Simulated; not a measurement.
# HfO2 (Pca2_1): settings compared

One crystal, HfO2, is run at these levels: LDA, PBE; tasks: band structure.

All numbers are computed with an electronic-structure code; they aren't measurements. Logs are shortened: lines on timing, memory, paths and dates and some standing lists are left out, and cuts for length are marked.

### Step 1. The crystal as given

Symmetry: Pca2_1, No. 29, orthorhombic system. The conventional cell has a = 5.219 Å, b = 5.005 Å, c = 5.033 Å, α = 90.00°, β = 90.00°, γ = 90.00°. Around Hf (site symmetry 1) lie 7 O at 2.02 to 2.23 Å. Around O (site symmetry 1) lie 3 Hf at 2.02 to 2.13 Å. O (site symmetry 1) has 4 Hf at 2.11 to 2.23 Å as nearest neighbours.

Measurements of this composition are mostly on another form, of space group No. 14.

### Step 2. Band structure, LDA

input.yaml reads:

```yaml
crystal:
  lattice:
    - [5.21946336, 0.0, 0.0]
    - [0.0, 5.00476369, 0.0]
    - [0.0, 0.0, 5.03268505]
  atoms:
    - { symbol: Hf, position: [0.966994, 0.73252082, 0.74144035] }
    - { symbol: Hf, position: [0.533006, 0.73252082, 0.24144035] }
    - { symbol: Hf, position: [0.466994, 0.26747918, 0.74144035] }
    - { symbol: Hf, position: [0.033006, 0.26747918, 0.24144035] }
    - { symbol: O, position: [0.63212745, 0.9286454, 0.87926726] }
    - { symbol: O, position: [0.86787255, 0.9286454, 0.37926726] }
    - { symbol: O, position: [0.23394852, 0.53988305, 0.49229239] }
    - { symbol: O, position: [0.26605148, 0.53988305, 0.99229239] }
    - { symbol: O, position: [0.76605148, 0.46011695, 0.99229239] }
    - { symbol: O, position: [0.73394852, 0.46011695, 0.49229239] }
    - { symbol: O, position: [0.13212745, 0.0713546, 0.87926726] }
    - { symbol: O, position: [0.36787255, 0.0713546, 0.37926726] }
hamiltonian:
  xc: lda
  pseudopotentials: { kind: paw }
kpoints:
  mp_grid: { grid: [4, 5, 4] }
  band_path:
    path:
      - [[0.0, 0.0, 0.0], [0.0, 0.5, 0.0], [0.0, 0.5, 0.5], [0.0, 0.0, 0.5], [0.0, 0.0, 0.0], [0.5, 0.0, 0.0], [0.5, 0.5, 0.0], [0.5, 0.5, 0.5], [0.5, 0.0, 0.5], [0.5, 0.0, 0.0]]
      - [[0.0, 0.0, 0.5], [0.5, 0.0, 0.5]]
      - [[0.5, 0.5, 0.0], [0.0, 0.5, 0.0]]
      - [[0.0, 0.5, 0.5], [0.5, 0.5, 0.5]]
    npoints: 10
scf:
  occupations: { method: fermi_dirac, width: 0.05 }
  n_extra_bands: 30
output:
  forces: true
  stress: true
  eigenvalues: true
  fatbands: false
  write_density: true
  write_potential: true
  elf: true
  volumetric_format: npy
```

Potentials or basis: built-in PAW.

Started as:

```sh
> dft run input.yaml --threads 4 --pin off --max-ram 11264MiB --backend cpu --events-out ev --progress --plain --runs-dir out
```

Log:

```text
Warning: RAYON_NUM_THREADS=4 ignored (pool sized by the plan → 4); use --threads N
scf.n_extra_bands = 30 over 76 filled bands (N_el = 152.0): the run solves 106 bands
Engine: dft, aarch64-unknown-linux-gnu
Pseudopotentials: kind: paw
Pseudopotential: Hf, paw, valence charge 26, recommended cutoff 420 eV (normal), Hf.paw
Pseudopotential: O, paw, valence charge 6, recommended cutoff 420 eV (normal), O.paw
Functional definition: SPW92
  exchange = slater_x
  correlation = pw_c
Crystal: 12 atoms, lattice volume = 131.465 Å³
Basis set: ecut = 420 eV, 2577 PW (Γ)
[... 51 lines left out ...]
  atom   3  Hf    -0.03006720     0.03357592     0.06903513
  atom   4  Hf     0.03006720     0.03357592     0.06903513
  atom   5  O      0.00578471    -0.00754754     0.02916457
  atom   6  O     -0.00578471    -0.00754754     0.02916457
  atom   7  O     -0.01812640    -0.03910966    -0.09818563
  atom   8  O      0.01812640    -0.03910966    -0.09818563
  atom   9  O      0.01812640     0.03910966    -0.09818563
  atom  10  O     -0.01812640     0.03910966    -0.09818563
  atom  11  O      0.00578471     0.00754754     0.02916457
  atom  12  O     -0.00578471     0.00754754     0.02916457
  max |Σ_I F_I| component: 5.63e-5 eV/Å
--- Stress (GPa, compression-positive) ---
       -4.957419       0.000000       0.000000
        0.000000      -4.987431       0.000000
        0.000000       0.000000      -4.965744
  P = ⅓ Tr σ = -4.9702 GPa (-49.702 kbar)
--- Band table (eV; the first three rows and the last of 27) ---
  k-point 0: bands = ["-45.4134", "-45.3919", "-45.3916", "-45.3897", "-14.5474", "-14.5253", "-14.5188", "-14.2395", "-14.1967", "-14.1850", "-14.1667", "-14.1551", "-14.1460", "-14.0379", "-14.0215", "-14.0201", "-3.1928", "-1.7110", "-1.4918", "-1.4895", "-0.9618", "-0.8607", "-0.8129", "-0.7140", "4.6504", "4.6556", "4.6597", "4.6620", "4.6647", "4.6662", "4.6690", "4.6695", "4.6714", "4.6750", "4.6768", "4.6790", "4.6827", "4.6846", "4.6884", "4.6888", "4.6929", "4.6931", "4.6961", "4.7017", "4.7082", "4.7104", "4.7110", "4.7151", "4.7337", "4.7497", "4.7521", "4.8307", "9.1159", "9.2250", "9.3658", "10.0584", "10.2262", "10.2832", "11.6359", "11.7078", "11.7183", "11.7333", "12.2520", "12.5090", "12.6981", "12.8301", "12.9444", "13.1526", "13.3616", "13.5501", "13.6757", "13.8779", "14.1413", "14.6709", "14.7842", "14.8378", "19.6444", "19.9087", "20.0225", "20.4689", "20.5739", "20.7150", "20.7263", "20.8626", "21.1250", "21.6071", "22.1907", "22.2135", "22.4326", "22.4681", "23.2871", "23.2919", "23.8948", "24.5053", "25.1709", "25.3008", "25.4053", "27.0478", "27.8944", "28.1395", "28.2008", "28.6505", "28.7364", "29.4493", "29.6370", "29.7070"]
  k-point 1: bands = ["-45.4099", "-45.3931", "-45.3919", "-45.3916", "-14.4892", "-14.4867", "-14.4784", "-14.3011", "-14.2137", "-14.1850", "-14.1843", "-14.1624", "-14.1144", "-14.0744", "-14.0550", "-14.0389", "-2.9163", "-1.6705", "-1.6061", "-1.5171", "-1.0824", "-0.8513", "-0.8141", "-0.7939", "4.6474", "4.6539", "4.6590", "4.6604", "4.6608", "4.6669", "4.6677", "4.6717", "4.6737", "4.6756", "4.6782", "4.6786", "4.6816", "4.6843", "4.6877", "4.6881", "4.6939", "4.6976", "4.7017", "4.7020", "4.7083", "4.7094", "4.7122", "4.7124", "4.7320", "4.7486", "4.7532", "4.8117", "9.2678", "9.4279", "9.7585", "10.1324", "10.4034", "10.7951", "11.1217", "11.2591", "11.5103", "11.8720", "11.9052", "12.5628", "12.5906", "12.6643", "12.8842", "13.2228", "13.3599", "13.4686", "13.7520", "13.8065", "14.0362", "14.5940", "14.6798", "14.6958", "19.4699", "19.8521", "19.9110", "20.3391", "20.6291", "20.7625", "20.8266", "20.9273", "21.7272", "21.9439", "22.2680", "22.3263", "22.3863", "22.6280", "23.1705", "23.5908", "23.9040", "24.7024", "25.0035", "25.1407", "25.2250", "26.0148", "26.9648", "27.9659", "28.6434", "29.0295", "29.0367", "29.4672", "29.9727", "30.0967"]
  k-point 2: bands = ["-45.4015", "-45.4015", "-45.3917", "-45.3917", "-14.4079", "-14.4079", "-14.3890", "-14.3890", "-14.2722", "-14.2722", "-14.1697", "-14.1697", "-14.0895", "-14.0895", "-14.0752", "-14.0752", "-2.2381", "-2.2381", "-1.5858", "-1.5858", "-0.9807", "-0.9807", "-0.8292", "-0.8292", "4.6474", "4.6474", "4.6593", "4.6593", "4.6609", "4.6609", "4.6673", "4.6673", "4.6782", "4.6782", "4.6814", "4.6814", "4.6872", "4.6872", "4.6879", "4.6879", "4.6947", "4.6947", "4.6991", "4.6991", "4.7054", "4.7054", "4.7191", "4.7191", "4.7400", "4.7400", "4.7718", "4.7718", "9.5872", "9.5872", "10.4192", "10.4192", "10.6776", "10.6776", "11.0838", "11.0838", "11.2260", "11.2260", "12.2703", "12.2703", "12.3247", "12.3247", "12.9259", "12.9259", "13.1642", "13.1642", "13.9019", "13.9019", "14.5005", "14.5005", "14.5762", "14.5762", "19.3678", "19.3678", "20.0303", "20.0303", "20.8551", "20.8551", "20.9563", "20.9563", "22.2872", "22.2872", "22.2906", "22.2906", "22.7903", "22.7903", "23.8214", "23.8214", "23.9357", "23.9357", "24.8837", "24.8837", "24.9874", "24.9874", "27.3486", "27.3486", "28.9569", "28.9569", "29.4335", "29.4335", "30.6090", "30.6090"]
  k-point 26: bands = ["-45.3966", "-45.3966", "-45.3966", "-45.3966", "-14.5200", "-14.5200", "-14.5126", "-14.5126", "-14.1131", "-14.1131", "-14.1051", "-14.1051", "-14.0728", "-14.0728", "-14.0725", "-14.0725", "-2.0068", "-2.0068", "-1.9819", "-1.9819", "-0.8475", "-0.8475", "-0.8190", "-0.8190", "4.6523", "4.6523", "4.6562", "4.6562", "4.6679", "4.6679", "4.6685", "4.6685", "4.6775", "4.6775", "4.6797", "4.6797", "4.6855", "4.6855", "4.6884", "4.6884", "4.6982", "4.6982", "4.7000", "4.7000", "4.7110", "4.7110", "4.7120", "4.7120", "4.7390", "4.7390", "4.7443", "4.7443", "10.3661", "10.3661", "10.4129", "10.4129", "10.7998", "10.7998", "10.9121", "10.9121", "11.8692", "11.8692", "11.8701", "11.8701", "12.6605", "12.6605", "12.6805", "12.6805", "13.2856", "13.2856", "13.3348", "13.3348", "13.9386", "13.9386", "14.1281", "14.1281", "19.3415", "19.3415", "19.5551", "19.5551", "20.5933", "20.5933", "20.7538", "20.7538", "21.7209", "21.7209", "22.0041", "22.0041", "23.5418", "23.5418", "23.5665", "23.5665", "25.0573", "25.0573", "25.2276", "25.2276", "26.2344", "26.2344", "26.2827", "26.2827", "27.6863", "27.6863", "27.9473", "27.9473", "32.1829", "32.1829"]
```

Run time: 51 s. Hardware: 4 threads of Arm Neoverse V1, shared host; peak memory 1.3 GiB.

What came out:

```yaml
Free_energy: -66372.4328 eV
Pressure: -5.0 GPa
Largest_force: 0.107 eV/Å
Band_gap_on_the_k_mesh: 4.35 eV, indirect (least direct gap 4.58 eV)
Band_gap_along_the_path: 4.38 eV, indirect (least direct gap 4.49 eV)
```

Forces in eV/Å, atoms in the order of the input:
```
Hf  -0.030 -0.034  0.069
Hf   0.030 -0.034  0.069
Hf  -0.030  0.034  0.069
Hf   0.030  0.034  0.069
O    0.006 -0.008  0.029
O   -0.006 -0.008  0.029
O   -0.018 -0.039 -0.098
O    0.018 -0.039 -0.098
O    0.018  0.039 -0.098
O   -0.018  0.039 -0.098
O    0.006  0.008  0.029
O   -0.006  0.008  0.029
```

Levels at the corners of the path, in eV from the valence-band top:
```
point  band 74  band 75  band 76  band 77  band 78  band 79
    Γ    -0.17    -0.05     0.00     4.81     5.07     5.18
    X    -0.39    -0.19    -0.12     4.39     4.78     4.84
    S    -1.01    -0.36    -0.36     4.42     4.42     4.82
    Y    -0.34    -0.26    -0.26     4.53     4.53     5.19
    Γ    -0.17    -0.05     0.00     4.81     5.07     5.18
    Z    -0.68    -0.38    -0.38     5.08     5.08     5.52
    U    -0.62    -0.47    -0.47     4.58     4.58     5.03
    R    -0.84    -0.84    -0.84     4.55     4.55     4.55
    T    -0.70    -0.70    -0.70     5.08     5.08     5.08
    Z    -0.68    -0.38    -0.38     5.08     5.08     5.52
    Y    -0.34    -0.26    -0.26     4.53     4.53     5.19
    T    -0.70    -0.70    -0.70     5.08     5.08     5.08
    U    -0.62    -0.47    -0.47     4.58     4.58     5.03
    X    -0.39    -0.19    -0.12     4.39     4.78     4.84
    S    -1.01    -0.36    -0.36     4.42     4.42     4.82
    R    -0.84    -0.84    -0.84     4.55     4.55     4.55
```

Caveat: the pressure holds a Pulay correction of +1.1 GPa for the finite cutoff; spin-orbit coupling is left out, which moves the levels of the heavy elements; the PAW data sets come from PBE, with cores solved anew for the run's functional, which leaves a small shift of forces and pressure.

### Step 3. Band structure, PBE

input.yaml: that of step 2 with these lines changed.

```diff
@@ -19,3 +19,3 @@
 hamiltonian:
-  xc: lda
+  xc: pbe
   pseudopotentials: { kind: paw }
@@ -38,5 +38 @@
   fatbands: false
-  write_density: true
-  write_potential: true
-  elf: true
-  volumetric_format: npy
```

Potentials or basis: built-in PAW.

Started as:

```sh
> dft run input.yaml --threads 4 --pin off --max-ram 11264MiB --backend cpu --events-out ev --progress --plain --runs-dir out
```

Log:

```text
Warning: RAYON_NUM_THREADS=4 ignored (pool sized by the plan → 4); use --threads N
scf.n_extra_bands = 30 over 76 filled bands (N_el = 152.0): the run solves 106 bands
[... 78 lines left out ...]
  k-point 2: bands = ["-45.0584", "-45.0584", "-45.0487", "-45.0487", "-14.0481", "-14.0481", "-14.0275", "-14.0275", "-13.9146", "-13.9146", "-13.8092", "-13.8092", "-13.7302", "-13.7302", "-13.7168", "-13.7168", "-2.1140", "-2.1140", "-1.5025", "-1.5025", "-0.9006", "-0.9006", "-0.7539", "-0.7539", "5.0555", "5.0555", "5.0682", "5.0682", "5.0692", "5.0692", "5.0756", "5.0756", "5.0867", "5.0867", "5.0897", "5.0897", "5.0956", "5.0956", "5.0961", "5.0961", "5.1031", "5.1031", "5.1071", "5.1071", "5.1136", "5.1136", "5.1261", "5.1261", "5.1462", "5.1462", "5.1761", "5.1761", "10.0710", "10.0710", "10.9000", "10.9000", "11.1354", "11.1354", "11.5397", "11.5397", "11.6881", "11.6881", "12.7004", "12.7004", "12.7618", "12.7618", "13.3524", "13.3524", "13.5859", "13.5859", "14.3154", "14.3154", "14.9054", "14.9054", "14.9847", "14.9847", "19.9501", "19.9501", "20.6066", "20.6066", "21.4181", "21.4181", "21.5128", "21.5128", "22.8113", "22.8113", "22.8119", "22.8119", "23.3060", "23.3060", "24.3853", "24.3853", "24.4307", "24.4307", "25.3647", "25.3647", "25.4962", "25.4962", "28.0070", "28.0070", "29.6087", "29.6087", "30.0672", "30.0672", "31.2654", "31.2654"]
  k-point 26: bands = ["-45.0535", "-45.0535", "-45.0535", "-45.0535", "-14.1589", "-14.1589", "-14.1511", "-14.1511", "-13.7542", "-13.7542", "-13.7454", "-13.7454", "-13.7146", "-13.7146", "-13.7145", "-13.7145", "-1.9013", "-1.9013", "-1.8768", "-1.8768", "-0.7699", "-0.7699", "-0.7423", "-0.7423", "5.0610", "5.0610", "5.0647", "5.0647", "5.0762", "5.0762", "5.0770", "5.0770", "5.0858", "5.0858", "5.0880", "5.0880", "5.0934", "5.0934", "5.0964", "5.0964", "5.1062", "5.1062", "5.1081", "5.1081", "5.1191", "5.1191", "5.1201", "5.1201", "5.1451", "5.1451", "5.1500", "5.1500", "10.8351", "10.8351", "10.8849", "10.8849", "11.2626", "11.2626", "11.3716", "11.3716", "12.3108", "12.3108", "12.3141", "12.3141", "13.0910", "13.0910", "13.1098", "13.1098", "13.7080", "13.7080", "13.7561", "13.7561", "14.3575", "14.3575", "14.5436", "14.5436", "19.9307", "19.9307", "20.1418", "20.1418", "21.1712", "21.1712", "21.3277", "21.3277", "22.2361", "22.2361", "22.5116", "22.5116", "24.0393", "24.0393", "24.0726", "24.0726", "25.5655", "25.5655", "25.7231", "25.7231", "26.8298", "26.8298", "26.8917", "26.8917", "28.3214", "28.3214", "28.5897", "28.5897", "32.8222", "32.8222"]
```

It took 49 s on 4 threads of Arm Neoverse V1, shared host; peak memory 1.2 GiB.

Results:

| Item | Value |
| --- | --- |
| Free energy | -67446.2452 eV |
| Pressure | 9.8 GPa |
| Largest force | 0.117 eV/Å |
| Band gap on the k mesh | 4.54 eV, indirect (least direct gap 4.76 eV) |
| Band gap along the path | 4.56 eV, indirect (least direct gap 4.67 eV) |

Forces in eV/Å, atoms in the order of the input:
```
Hf   0.052 -0.027  0.090
Hf  -0.052 -0.027  0.090
Hf   0.052  0.027  0.090
Hf  -0.052  0.027  0.090
O   -0.030 -0.034 -0.011
O    0.030 -0.034 -0.011
O    0.034  0.079 -0.078
O   -0.034  0.079 -0.078
O   -0.034 -0.079 -0.078
O    0.034 -0.079 -0.078
O   -0.030  0.034 -0.011
O    0.030  0.034 -0.011
```

Levels at the corners of the path, in eV from the valence-band top:
| point | band 74 | band 75 | band 76 | band 77 | band 78 | band 79 |
| --- | --- | --- | --- | --- | --- | --- |
| Γ | -0.17 | -0.05 | 0.00 | 5.00 | 5.26 | 5.36 |
| X | -0.38 | -0.18 | -0.11 | 4.57 | 4.95 | 5.02 |
| S | -1.00 | -0.35 | -0.35 | 4.60 | 4.60 | 5.00 |
| Y | -0.33 | -0.25 | -0.25 | 4.71 | 4.71 | 5.37 |
| Γ | -0.17 | -0.05 | 0.00 | 5.00 | 5.26 | 5.36 |
| Z | -0.67 | -0.38 | -0.38 | 5.26 | 5.26 | 5.67 |
| U | -0.61 | -0.46 | -0.46 | 4.75 | 4.75 | 5.20 |
| R | -0.82 | -0.82 | -0.82 | 4.74 | 4.74 | 4.74 |
| T | -0.69 | -0.69 | -0.69 | 5.25 | 5.25 | 5.25 |
| Z | -0.67 | -0.38 | -0.38 | 5.26 | 5.26 | 5.67 |
| Y | -0.33 | -0.25 | -0.25 | 4.71 | 4.71 | 5.37 |
| T | -0.69 | -0.69 | -0.69 | 5.25 | 5.25 | 5.25 |
| U | -0.61 | -0.46 | -0.46 | 4.75 | 4.75 | 5.20 |
| X | -0.38 | -0.18 | -0.11 | 4.57 | 4.95 | 5.02 |
| S | -1.00 | -0.35 | -0.35 | 4.60 | 4.60 | 5.00 |
| R | -0.82 | -0.82 | -0.82 | 4.74 | 4.74 | 4.74 |

Caveat: the pressure holds a Pulay correction of +0.8 GPa for the finite cutoff; spin-orbit coupling is left out, which moves the levels of the heavy elements. PBE gaps usually lie below the measured ones, often by a third to a half.
